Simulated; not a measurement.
# ZrS2: under pressure

Aim: for ZrS2, put it under pressure.

Computed with an electronic-structure code (DFT PBEsol, scalar-relativistic, plane waves, PAW, unless a step's input says otherwise).

3 further runs of the same task are left out: 3 set aside as unsound or not needed.

## 1. The starting structure

The structure is trigonal, space group P-3m1 (No. 164). The conventional cell has a = 3.627 Å, b = 3.627 Å, c = 5.887 Å, α = 90.00°, β = 90.00°, γ = 120.00°. Around Zr (site symmetry -3m) lie 6 S at 2.55 Å. S (site symmetry 3m) is surrounded by 3 Zr at 2.55 Å.

As a file:

```cif
data_structure
_symmetry_space_group_name_H-M 'P-3m1'
_symmetry_Int_Tables_number 164
_cell_length_a 3.6274
_cell_length_b 3.6274
_cell_length_c 5.8875
_cell_angle_alpha 90.000
_cell_angle_beta 90.000
_cell_angle_gamma 120.000
_cell_volume 67.09
loop_
_atom_site_label
_atom_site_type_symbol
_atom_site_symmetry_multiplicity
_atom_site_Wyckoff_symbol
_atom_site_fract_x
_atom_site_fract_y
_atom_site_fract_z
_atom_site_occupancy
Zr1 Zr 1 a 0.00000 0.00000 0.00000 1
S1 S 2 d 0.33333 0.66667 0.24681 1
```

This cell was relaxed beforehand with the same method: volume 22.36 Å³/atom, gap on the mesh 0.77 eV.

## 2. The cell under 4 GPa

What is minimised here is the enthalpy; the energy can go up as the cell is squeezed.

input.yaml

```yaml
crystal:
  lattice:
    - [3.6273750713, 0.0, 0.0]
    - [-1.8136875357, 3.1413989608, 0.0]
    - [0.0, 0.0, 5.8874526944]
  atoms:
    - { symbol: Zr, position: [0.0, 0.0, 0.0] }
    - { symbol: S, position: [0.3333333333, 0.6666666667, 0.2468122995] }
    - { symbol: S, position: [0.6666666667, 0.3333333333, 0.7531877005] }
basis:
  ecutwfc: 420
kpoints:
  mp_grid: { grid: [12, 12, 6] }
hamiltonian:
  xc: pbesol
scf:
  occupations: { method: fixed }
output:
  forces: true
  stress: true
  eigenvalues: true
  write_density: true
  write_potential: true
  elf: true
  volumetric_format: npy
relax:
  adjacent_minimum: "off"
  f_tol: 0.001
  max_steps: 60
  cell: { stress_tol: 0.02, p_target: 4.0 }
```

Started as:

```
> dft run input.yaml --threads 1 --pin off --max-ram 3072MiB --backend cpu --events-out ev --progress --plain --runs-dir out
```

The program printed:

```text
Warning: RAYON_NUM_THREADS=1 ignored (pool sized by the plan → 1); use --threads N
Engine: dft, x86_64-unknown-linux-gnu
Pseudopotentials: kind: paw
Pseudopotential: Zr, paw, valence charge 12, recommended cutoff 420 eV (normal), Zr.paw
Pseudopotential: S, paw, valence charge 6, recommended cutoff 420 eV (normal), S.paw
Functional definition: PBEsol
  exchange = pbesol_x
  correlation = pbesol_c
Crystal: 3 atoms, lattice volume = 67.088 Å³
Basis set: ecut = 420 eV, 1303 PW (Γ), exchange–correlation on 50×50×80 points (8 copies of the dense FFT grid, shifted against one another)
Bands: 16, of which v1, the nominal top of the filled ones, is band 12 counted from 1 (11 counted from 0)
Symmetry: 12 space group operations
Space group: P-3m1 (ITA 164), of the structure as read, at distance tolerance 4.1e-5 Å
k-points: 100 of 864
Non-local potential: Zr, projectors of the file, l = 0: 3, l = 1: 2, l = 2: 2, l = 3: 2
Non-local potential: S, projectors of the file, l = 0: 2, l = 1: 2, l = 2: 2
PAW form: soft (Blöchl's): semilocal exchange-correlation on the pseudo side does not see the compensation charge
PAW frozen core: Zr, regenerated for the run's functional, and the local potential with it (the file was generated under x = pbe(κ = 0.804, μ = 0.2195149727645171), c = pbe(β = 0.06672455060314922))
PAW frozen core: S, regenerated for the run's functional, and the local potential with it (the file was generated under x = pbe(κ = 0.804, μ = 0.2195149727645171), c = pbe(β = 0.06672455060314922))
PAW one-centre angular grid: Zr, 590 points (default); XC on 64 Gauss nodes
PAW one-centre angular grid: S, 110 points (default); XC on 64 Gauss nodes
Initial density: superposition of atomic densities (neutral atoms: chi_scale 0, normalization atom), corrected by the library's trained network
Initial wavefunctions: pseudopotential atomic-orbital guess
Functional: x = pbesol(κ = 0.804, μ = 0.12345679012345678), c = pbesol(β = 0.046)
SCF iter   1: F=—  HF=-5903.164126 eV  |F-HF|=—  |Δ(HF+E_count)|=         —  Δρ=5.46e-3  dr2=4.32e-2  ethr=1.77e-3  ⟨swp⟩=4.7  Hψ=7837  notcnv=0  defer=161
preconditioner: auto → Resta (q_TF=auto, 2.299 Å⁻¹)  ε∞=6.4  [insulator: Δε(μ)=0.682 eV  Ē_g=7.803 eV  n_scr=22 (ndim 8)  ℏωp=18.1 eV  f_vac=0.015  ε∞_Penn≈6.4]
SCF iter   2: F=—  HF=-5903.155723 eV  |F-HF|=—  |Δ(HF+E_count)|=   8.40e-3  Δρ=1.73e-3  dr2=1.96e-3  ethr=1.80e-4  ⟨swp⟩=1.9  Hψ=2547  notcnv=0  defer=195
SCF iter   3: F=—  HF=-5903.155572 eV  |F-HF|=—  |Δ(HF+E_count)|=   1.50e-4  Δρ=8.71e-4  dr2=5.21e-4  ethr=8.18e-6  ⟨swp⟩=3.0  Hψ=2488  notcnv=0  defer=196
SCF iter   4: F=—  HF=-5903.155590 eV  |F-HF|=—  |Δ(HF+E_count)|=   1.78e-5  Δρ=1.29e-4  dr2=1.10e-5  ethr=2.17e-6  ⟨swp⟩=2.3  Hψ=2606  notcnv=0  defer=196
SCF iter   5: F=—  HF=-5903.155640 eV  |F-HF|=—  |Δ(HF+E_count)|=   4.94e-5  Δρ=3.05e-5  dr2=9.04e-7  ethr=4.59e-8  ⟨swp⟩=2.2  Hψ=2389  notcnv=0
SCF iter   6: F=-5903.155641 eV  HF=-5903.155641 eV  |F-HF|=4.31e-8  |Δ(HF+E_count)|=   1.31e-6  Δρ=7.04e-6  dr2=6.34e-8  ethr=4.17e-10  ⟨swp⟩=11.0  Hψ=12242  notcnv=0
SCF 1 converged in 6 iterations: F = -5903.155641 eV  dr2 = 6.34e-8
relax step   1: F+E_penalty+E_count = -5903.15564091 eV  Δ(F+E_penalty+E_count) = +0.000e0 eV  max|allowed force component| = 3.687e-4 eV/Å  Δτ_max = 0.0000 Å  P = +0.001 GPa  Ω = 67.088 Å³  (6 SCF iters, dr2 threshold 1.00e-7 eV, accepted)
Crystal: 3 atoms, lattice volume = 59.662 Å³
Basis set: ecut = 420 eV, 1141 PW (Γ), exchange–correlation on 50×50×80 points (8 copies of the dense FFT grid, shifted against one another)
Initial density: handed on by an earlier stage of this run
Initial wavefunctions: those handed on with the density
iter 1 solved again at ethr=1.44e-3 eV; its pass at ethr=3.10e-3 eV (dr2=3.46e-1 eV) is discarded
SCF iter   1: F=—  HF=-5903.128822 eV  |F-HF|=—  |Δ(HF+E_count)|=         —  Δρ=1.20e-2  dr2=3.50e-1  ethr=1.44e-3  ⟨swp⟩=1.0  Hψ=9066  notcnv=0  defer=63
preconditioner: auto → none  [insulator: Δε(μ)=0.112 eV  Ē_g=8.030 eV  n_scr=10 (ndim 8)  ℏωp=19.2 eV  f_vac=0.000  ε∞_Penn≈6.7]
SCF iter   2: F=—  HF=-5903.176405 eV  |F-HF|=—  |Δ(HF+E_count)|=   4.76e-2  Δρ=1.65e-2  dr2=6.19e-1  ethr=1.44e-3  ⟨swp⟩=3.0  Hψ=2628  notcnv=0  defer=185
SCF iter   3: F=—  HF=-5903.060411 eV  |F-HF|=—  |Δ(HF+E_count)|=   1.16e-1  Δρ=4.37e-3  dr2=2.92e-2  ethr=1.44e-3  ⟨swp⟩=2.0  Hψ=2592  notcnv=0  defer=182
SCF iter   4: F=—  HF=-5903.055077 eV  |F-HF|=—  |Δ(HF+E_count)|=   5.33e-3  Δρ=7.43e-4  dr2=4.06e-4  ethr=1.22e-4  ⟨swp⟩=2.1  Hψ=2381  notcnv=0  defer=197
SCF iter   5: F=—  HF=-5903.055084 eV  |F-HF|=—  |Δ(HF+E_count)|=   7.29e-6  Δρ=3.24e-4  dr2=1.28e-4  ethr=1.69e-6  ⟨swp⟩=2.3  Hψ=2698  notcnv=0  defer=197
SCF iter   6: F=—  HF=-5903.055067 eV  |F-HF|=—  |Δ(HF+E_count)|=   1.74e-5  Δρ=8.72e-5  dr2=9.19e-6  ethr=5.33e-7  ⟨swp⟩=2.5  Hψ=2193  notcnv=0  defer=46
SCF iter   7: F=-5903.055066 eV  HF=-5903.055066 eV  |F-HF|=1.02e-7  |Δ(HF+E_count)|=   1.06e-6  Δρ=1.16e-5  dr2=1.56e-7  ethr=1.25e-9  ⟨swp⟩=10.6  Hψ=14610  notcnv=0
SCF 2 converged in 7 iterations: F = -5903.055066 eV  dr2 = 1.56e-7
relax step   2: F+E_penalty+E_count = -5903.05506576 eV  Δ(F+E_penalty+E_count) = +1.006e-1 eV  max|allowed force component| = 3.381e-2 eV/Å  Δτ_max = 0.1273 Å  P = +5.159 GPa  Ω = 59.662 Å³  energy of the carried Pulay correction = +7.398e-4 eV  (7 SCF iters, dr2 threshold 3.00e-7 eV, accepted)
Crystal: 3 atoms, lattice volume = 59.956 Å³
iter 1 solved again at ethr=4.78e-5 eV; its pass at ethr=3.10e-3 eV (dr2=1.15e-2 eV) is discarded
SCF iter   1: F=—  HF=-5903.082399 eV  |F-HF|=—  |Δ(HF+E_count)|=         —  Δρ=2.54e-3  dr2=1.07e-2  ethr=4.78e-5  ⟨swp⟩=1.9  Hψ=9184  notcnv=0  defer=196
preconditioner: auto → Resta (q_TF=auto, 2.342 Å⁻¹)  ε∞=6.6  [insulator: Δε(μ)=0.167 eV  Ē_g=8.130 eV  n_scr=22 (ndim 8)  ℏωp=19.2 eV  f_vac=0.000  ε∞_Penn≈6.6]
SCF iter   2: F=—  HF=-5903.080588 eV  |F-HF|=—  |Δ(HF+E_count)|=   1.81e-3  Δρ=8.68e-4  dr2=4.01e-4  ethr=4.44e-5  ⟨swp⟩=2.1  Hψ=2251  notcnv=0  defer=196
SCF iter   3: F=—  HF=-5903.080560 eV  |F-HF|=—  |Δ(HF+E_count)|=   2.86e-5  Δρ=4.23e-4  dr2=8.37e-5  ethr=1.67e-6  ⟨swp⟩=2.6  Hψ=2354  notcnv=0  defer=169
SCF iter   4: F=—  HF=-5903.080588 eV  |F-HF|=—  |Δ(HF+E_count)|=   2.85e-5  Δρ=6.72e-5  dr2=2.50e-6  ethr=3.49e-7  ⟨swp⟩=2.0  Hψ=2184  notcnv=0  defer=12
SCF iter   5: F=-5903.080589 eV  HF=-5903.080589 eV  |F-HF|=3.79e-8  |Δ(HF+E_count)|=   8.56e-7  Δρ=1.05e-5  dr2=1.11e-7  ethr=1.25e-9  ⟨swp⟩=11.6  Hψ=13664  notcnv=0
SCF 3 converged in 5 iterations: F = -5903.080589 eV  dr2 = 1.11e-7
relax step   3: F+E_penalty+E_count = -5903.08058890 eV  Δ(F+E_penalty+E_count) = -2.552e-2 eV  max|allowed force component| = 9.240e-2 eV/Å  Δτ_max = 0.0094 Å  P = +3.877 GPa  Ω = 59.956 Å³  energy of the carried Pulay correction = +7.026e-4 eV  (5 SCF iters, dr2 threshold 3.00e-7 eV, accepted)
Crystal: 3 atoms, lattice volume = 60.444 Å³
Basis set: ecut = 420 eV, 1153 PW (Γ), exchange–correlation on 50×50×80 points (8 copies of the dense FFT grid, shifted against one another)
iter 1 solved again at ethr=7.69e-6 eV; its pass at ethr=3.10e-3 eV (dr2=1.85e-3 eV) is discarded
SCF iter   1: F=—  HF=-5903.093920 eV  |F-HF|=—  |Δ(HF+E_count)|=         —  Δρ=9.11e-4  dr2=1.76e-3  ethr=7.69e-6  ⟨swp⟩=2.0  Hψ=7798  notcnv=0  defer=185
preconditioner: auto → Resta (q_TF=auto, 2.339 Å⁻¹)  ε∞=6.6  [insulator: Δε(μ)=0.220 eV  Ē_g=8.096 eV  n_scr=22 (ndim 8)  ℏωp=19.1 eV  f_vac=0.001  ε∞_Penn≈6.6]
SCF iter   2: F=—  HF=-5903.093580 eV  |F-HF|=—  |Δ(HF+E_count)|=   3.40e-4  Δρ=4.09e-4  dr2=1.98e-4  ethr=7.34e-6  ⟨swp⟩=2.0  Hψ=2173  notcnv=0  defer=196
SCF iter   3: F=—  HF=-5903.093531 eV  |F-HF|=—  |Δ(HF+E_count)|=   4.92e-5  Δρ=1.59e-4  dr2=3.38e-5  ethr=8.24e-7  ⟨swp⟩=2.1  Hψ=2083  notcnv=0  defer=45
SCF iter   4: F=—  HF=-5903.093525 eV  |F-HF|=—  |Δ(HF+E_count)|=   5.35e-6  Δρ=5.42e-5  dr2=2.14e-6  ethr=1.41e-7  ⟨swp⟩=2.1  Hψ=2085  notcnv=0  defer=67
SCF iter   5: F=-5903.093526 eV  HF=-5903.093526 eV  |F-HF|=3.02e-8  |Δ(HF+E_count)|=   6.90e-7  Δρ=9.70e-6  dr2=5.99e-8  ethr=1.25e-9  ⟨swp⟩=11.9  Hψ=14003  notcnv=0
SCF 4 converged in 5 iterations: F = -5903.093526 eV  dr2 = 5.99e-8
relax step   4: F+E_penalty+E_count = -5903.09352615 eV  Δ(F+E_penalty+E_count) = -1.294e-2 eV  max|allowed force component| = 1.430e-4 eV/Å  Δτ_max = 0.0153 Å  P = +3.808 GPa  Ω = 60.444 Å³  energy of the carried Pulay correction = +6.514e-4 eV  (5 SCF iters, dr2 threshold 3.00e-7 eV, accepted)
Crystal: 3 atoms, lattice volume = 60.208 Å³
iter 1 solved again at ethr=1.17e-6 eV; its pass at ethr=3.10e-3 eV (dr2=2.82e-4 eV) is discarded
SCF iter   1: F=—  HF=-5903.087881 eV  |F-HF|=—  |Δ(HF+E_count)|=         —  Δρ=3.62e-4  dr2=2.78e-4  ethr=1.17e-6  ⟨swp⟩=2.0  Hψ=8504  notcnv=0  defer=196
preconditioner: auto → Resta (q_TF=auto, 2.341 Å⁻¹)  ε∞=6.6  [insulator: Δε(μ)=0.180 eV  Ē_g=8.093 eV  n_scr=22 (ndim 8)  ℏωp=19.1 eV  f_vac=0.000  ε∞_Penn≈6.6]
SCF iter   2: F=—  HF=-5903.087827 eV  |F-HF|=—  |Δ(HF+E_count)|=   5.35e-5  Δρ=1.63e-4  dr2=3.26e-5  ethr=1.16e-6  ⟨swp⟩=2.1  Hψ=2030  notcnv=0  defer=11
SCF iter   3: F=—  HF=-5903.087823 eV  |F-HF|=—  |Δ(HF+E_count)|=   4.55e-6  Δρ=5.68e-5  dr2=5.51e-6  ethr=1.36e-7  ⟨swp⟩=2.2  Hψ=2197  notcnv=0  defer=7
SCF iter   4: F=—  HF=-5903.087822 eV  |F-HF|=—  |Δ(HF+E_count)|=   8.83e-7  Δρ=2.15e-5  dr2=3.24e-7  ethr=2.30e-8  ⟨swp⟩=2.0  Hψ=2157  notcnv=0  defer=7
SCF iter   5: F=-5903.087822 eV  HF=-5903.087822 eV  |F-HF|=5.29e-9  |Δ(HF+E_count)|=   1.23e-7  Δρ=4.15e-6  dr2=1.10e-8  ethr=6.79e-10  ⟨swp⟩=10.3  Hψ=12598  notcnv=0
SCF 5 converged in 5 iterations: F = -5903.087822 eV  dr2 = 1.10e-8
relax step   5: F+E_penalty+E_count = -5903.08782216 eV  Δ(F+E_penalty+E_count) = +5.704e-3 eV  max|allowed force component| = 2.823e-3 eV/Å  Δτ_max = 0.0041 Å  P = +4.024 GPa  Ω = 60.208 Å³  energy of the carried Pulay correction = +6.756e-4 eV  (5 SCF iters, dr2 threshold 1.63e-7 eV, accepted)
Crystal: 3 atoms, lattice volume = 60.225 Å³
iter 1 solved again at ethr=3.77e-9 eV; its pass at ethr=3.10e-3 eV (dr2=9.05e-7 eV) is discarded
SCF iter   1: F=—  HF=-5903.088238 eV  |F-HF|=—  |Δ(HF+E_count)|=         —  Δρ=2.77e-5  dr2=8.09e-7  ethr=3.77e-9  ⟨swp⟩=2.3  Hψ=8330  notcnv=0
preconditioner: auto → Resta (q_TF=auto, 2.340 Å⁻¹)  ε∞=6.6  [insulator: Δε(μ)=0.185 eV  Ē_g=8.096 eV  n_scr=22 (ndim 8)  ℏωp=19.1 eV  f_vac=0.001  ε∞_Penn≈6.6]
SCF iter   2: F=—  HF=-5903.088243 eV  |F-HF|=—  |Δ(HF+E_count)|=   5.14e-6  Δρ=1.50e-5  dr2=1.72e-7  ethr=3.37e-9  ⟨swp⟩=2.5  Hψ=2110  notcnv=0
SCF iter   3: F=—  HF=-5903.088243 eV  |F-HF|=—  |Δ(HF+E_count)|=   3.13e-8  Δρ=3.46e-6  dr2=1.61e-8  ethr=7.19e-10  ⟨swp⟩=2.0  Hψ=2275  notcnv=0
SCF iter   4: F=-5903.088243 eV  HF=-5903.088243 eV  |F-HF|=2.19e-10  |Δ(HF+E_count)|=   1.23e-9  Δρ=1.28e-6  dr2=9.96e-10  ethr=2.42e-11  ⟨swp⟩=9.2  Hψ=11317  notcnv=0
SCF 6 converged in 4 iterations: F = -5903.088243 eV  dr2 = 9.96e-10
relax step   6: F+E_penalty+E_count = -5903.08824334 eV  Δ(F+E_penalty+E_count) = -4.212e-4 eV  max|allowed force component| = 1.556e-4 eV/Å  Δτ_max = 0.0001 Å  P = +3.999 GPa  Ω = 60.225 Å³  energy of the carried Pulay correction = +6.739e-4 eV  (4 SCF iters, dr2 threshold 5.82e-9 eV, accepted)
Basis set: ecut = 420 eV, 1141 PW (Γ), exchange–correlation on 48×48×80 points (8 copies of the dense FFT grid, shifted against one another)
Initial wavefunctions: pseudopotential atomic-orbital guess (no wavefunctions were taken with the density)
iter 1 solved again at ethr=1.84e-7 eV; its pass at ethr=3.10e-3 eV (dr2=4.42e-5 eV) is discarded
SCF iter   1: F=—  HF=-5903.087745 eV  |F-HF|=—  |Δ(HF+E_count)|=         —  Δρ=7.04e-5  dr2=3.06e-7  ethr=1.84e-7  ⟨swp⟩=2.1  Hψ=11592  notcnv=0  defer=196
SCF iter   2: F=—  HF=-5903.087750 eV  |F-HF|=—  |Δ(HF+E_count)|=   4.54e-6  Δρ=3.70e-5  dr2=8.27e-8  ethr=1.28e-9  ⟨swp⟩=2.0  Hψ=2753  notcnv=0  defer=4
SCF iter   3: F=—  HF=-5903.087750 eV  |F-HF|=—  |Δ(HF+E_count)|=   2.33e-7  Δρ=1.08e-6  dr2=4.77e-10  ethr=3.45e-10  ⟨swp⟩=3.0  Hψ=2800  notcnv=0  defer=4
SCF iter   4: F=—  HF=-5903.087750 eV  |F-HF|=—  |Δ(HF+E_count)|=  5.28e-11  Δρ=3.84e-7  dr2=8.45e-11  ethr=1.99e-12  ⟨swp⟩=2.1  Hψ=2367  notcnv=0  defer=4
SCF iter   5: F=—  HF=-5903.087750 eV  |F-HF|=—  |Δ(HF+E_count)|=  2.73e-12  Δρ=1.17e-7  dr2=1.55e-11  ethr=1.00e-12  ⟨swp⟩=1.4  Hψ=1654  notcnv=0  defer=4
SCF iter   6: F=-5903.087750 eV  HF=-5903.087750 eV  |F-HF|=1.82e-12  |Δ(HF+E_count)|=  2.73e-12  Δρ=3.97e-8  dr2=1.69e-12  ethr=1.00e-12  ⟨swp⟩=7.1  Hψ=8170  notcnv=0
SCF 7 converged in 6 iterations: F = -5903.087750 eV  dr2 = 1.69e-12
relax step   7: F+E_penalty+E_count = -5903.08775025 eV  Δ(F+E_penalty+E_count) = +4.931e-4 eV  max|allowed force component| = 1.699e-4 eV/Å  Δτ_max = 0.0000 Å  P = +3.994 GPa  Ω = 60.225 Å³  stress off target by 7.75e-3 GPa  SCF on the basis re-selected at this cell (its energy is not comparable with the rows above)  (6 SCF iters)
basis re-selected at this cell: Δ(F+E_penalty+E_count) = +4.931e-4 eV, ΔP = -0.005 GPa vs the last step (what re-selecting the basis moved, of the pressure what is left beyond the Pulay correction that the steps carried, after the strain that the cell walked since its last selection, with what the two solves' SCF thresholds leave and, on support functions, any second-order correction that the steps lacked; it is no measure of the basis error at this ecutwfc). The dense FFT grid was sized anew with the basis: this SCF ran on 24×24×40 points, the steps before it on 25×25×40, so part of this shift can come from that change (see relax.cell in the input reference). This SCF's stress stands 7.75e-3 GPa from its target on what of the cell is left free (relax.cell.stress_tol is 2.00e-2 GPa) and its largest allowed force component is 1.70e-4 eV/Å (relax.f_tol is 1.00e-3 eV/Å): within both
SCF converged after 6 iterations
Free energy (F): -5903.087750 eV
Harris-Foulkes:  -5903.087750 eV  (|F-HF|=1.82e-12)
Internal energy: -5903.087750 eV  (E = F + TS)
E sigma→0 (E₀):  -5903.087750 eV
Fermi energy:    9.154386 eV
--- Per-component energies (eV) ---
  E_band       = -126.440009
  E_kinetic    = 549.728629
  E_local      = -1110.161714  (includes V_loc(G=0)·N_el)
  E_nonlocal   = 136.980657
  E_hartree    = 377.776346
  E_xc         = -354.792483
  E_vxc        = -367.776690  (∫ρ·V_xc dr)
  E_paw        = -4067.896249  (= ΣΔE_a)
  E_vpaw       = -90.763638  (= ΣTr[D̂ρ^β])
  E_aug_tail   = 0.000025  (compensation charges beyond the density's cutoff)
  E_ewald      = -1435.012580
  E_core_change = 0.289619  (= ΣΔE_core)
  E_smearing   = -0.000000  (= −TS)
  E_closure    = 0.000000  (closes the sum)
  Σ components = -5903.087750   (vs F -5903.087750, Δ=0.00e0)
--- Forces (eV/Å), atoms counted from 1 ---
  atom   1  Zr    -0.00000000     0.00000000     0.00000000
  atom   2  S     -0.00000000     0.00000000     0.00016989
  atom   3  S     -0.00000000    -0.00000000    -0.00016989
  max |Σ_I F_I| component: 7.40e-17 eV/Å
--- Stress (GPa, compression-positive) ---
        3.995365      -0.000000      -0.000000
       -0.000000       3.995365       0.000000
        0.000000       0.000000       3.992248
  P = ⅓ Tr σ = 3.9943 GPa (39.943 kbar)
--- Band table (eV; the first three rows and the last of 100) ---
  k-point 0: bands = ["-39.9277", "-18.0844", "-17.8812", "-17.8812", "-4.4794", "-2.4675", "3.5970", "5.8637", "5.8637", "8.7534", "8.7534", "9.1544", "10.3190", "10.3190", "10.8943", "13.4294"]
  k-point 1: bands = ["-39.9277", "-18.0850", "-17.8812", "-17.8812", "-4.3814", "-2.6462", "3.8995", "5.8881", "5.8881", "8.4938", "8.6624", "8.6624", "10.2973", "10.2973", "11.1456", "13.6248"]
  k-point 2: bands = ["-39.9277", "-18.0863", "-17.8811", "-17.8811", "-4.1083", "-3.0676", "4.6851", "5.9399", "5.9399", "7.2839", "8.4890", "8.4890", "10.2519", "10.2519", "11.3553", "14.0490"]
  k-point 99: bands = ["-39.8945", "-18.1331", "-18.1331", "-17.9895", "-2.8360", "-2.8360", "4.7582", "4.7582", "5.6277", "6.1690", "6.8650", "6.8650", "11.2614", "11.5006", "11.5006", "14.8721"]
--- Relaxed structure (6 steps of the walk, 6 accepted, 1 SCFs on fresh bases) ---
  F+E_penalty+E_count = -5903.08775025 eV   max|allowed force component| = 1.699e-4 eV/Å   (the final SCF, on the basis selected at the relaxed cell)
  cell:  # Å, volume = 60.2248 Å³
    - [3.5609329144569037, 2.8338732745593757e-11, -2.6008662374711296e-17]
    - [-1.7804664572529938, 3.0838583650776683, 2.1743602137240163e-17]
    - [-4.2213657635722145e-17, 1.6378704183065424e-17, 5.484246470547488]
  atoms:
    - { symbol: Zr, position: [-1.1228513147838422e-34, 1.0920493564479302e-34, 9.821584795219577e-20] }
    - { symbol: S, position: [0.3333333333333333, 0.6666666666666666, 0.2680967758671971] }
    - { symbol: S, position: [0.6666666666666667, 0.3333333333333333, 0.7319032241328031] }
```

It took 14 s on 1 thread of AMD EPYC 9R45 (Zen 5), shared host; peak memory 0.48 GiB.

The steps of the relaxation:

| step | E - E(step 1) (eV/cell) | largest force component (eV/Å) | pressure (GPa) | volume (Å³) |
| --- | --- | --- | --- | --- |
| 1 | 0.0000 | 0.0004 | 0.00 | 67.09 |
| 2 | 0.1006 | 0.0338 | 5.16 | 59.66 |
| 3 | 0.0751 | 0.0924 | 3.88 | 59.96 |
| 4 | 0.0621 | 0.0001 | 3.81 | 60.44 |
| 5 | 0.0678 | 0.0028 | 4.02 | 60.21 |
| 6 | 0.0674 | 0.0002 | 4.00 | 60.22 |
| 7 | 0.0679 | 0.0002 | 3.99 | 60.22 |

Step 1 is the start. Step 7 repeats the geometry before it on a plane-wave basis chosen anew for that cell, so its energy need not be comparable with the rows above.

«Before» is this run's own start.

|  | before | after | change |
| --- | --- | --- | --- |
| a (Å) | 3.627 | 3.561 | -1.8 % |
| b (Å) | 3.627 | 3.561 | -1.8 % |
| c (Å) | 5.887 | 5.484 | -6.8 % |
| volume (Å³/atom) | 22.36 | 20.07 | -10.2 % |
| shortest distance (Å) | 2.549 | 2.528 | -0.8 % |
| space group (0.01 Å) | P-3m1 | P-3m1 | same |

Forces and stress were held to the start's 12 operations: a distortion of lower symmetry was not tested.

Density in a lattice plane of the grid's cell (edges 3.56 and 5.48 Å, at 0.000 of the third edge), which holds Zr.

Ten even steps from '0' (0.02 e/Å³) to '9' (3.96 e/Å³):
```
9985200000002589
8752100000001257
3211000000000112
0000000010000000
0000000111000000
0000000010000000
0000000000000000
0000000000000000
0000000000000000
0000000000000000
0000000000000000
0000000000000000
0000000000000000
0000000010000000
0000000111000000
0000000010000000
3211000000000112
8752100000001257
9985200000002589
6896200000002698
```
Columns run along the first of these edges and rows up along the second, over one cell in 16 and 20 even steps from the bottom left corner. Atoms in the plane (fractional): Zr at (1.00, 0.00).

ELF in the same plane.

Values, 12 rows by 8 columns:
```
0.70 0.79 0.34 0.24 0.44 0.24 0.34 0.79
0.46 0.30 0.22 0.61 0.73 0.61 0.22 0.30
0.05 0.11 0.49 0.77 0.80 0.77 0.49 0.11
0.05 0.13 0.48 0.72 0.77 0.72 0.48 0.13
0.02 0.05 0.18 0.37 0.44 0.37 0.18 0.05
0.01 0.02 0.04 0.07 0.08 0.07 0.04 0.02
0.02 0.05 0.18 0.37 0.44 0.37 0.18 0.05
0.05 0.13 0.48 0.72 0.77 0.72 0.48 0.13
0.05 0.11 0.49 0.77 0.80 0.77 0.49 0.11
0.46 0.30 0.22 0.61 0.73 0.61 0.22 0.30
0.70 0.79 0.34 0.24 0.44 0.24 0.34 0.79
0.00 0.69 0.51 0.11 0.22 0.11 0.51 0.69
```
Columns run along the first of these edges and rows up along the second, over one cell in 8 and 12 even steps from the bottom left corner. Atoms in the plane (fractional): Zr at (1.00, 0.00).

Both are smooth fields of the valence electrons: close to the nuclei they are not physical.

Maxima of ELF outside the ion cores: 0.91 beside S, off the lines to its neighbours, 0.9 Å from S.

[end of part 1 of 2]
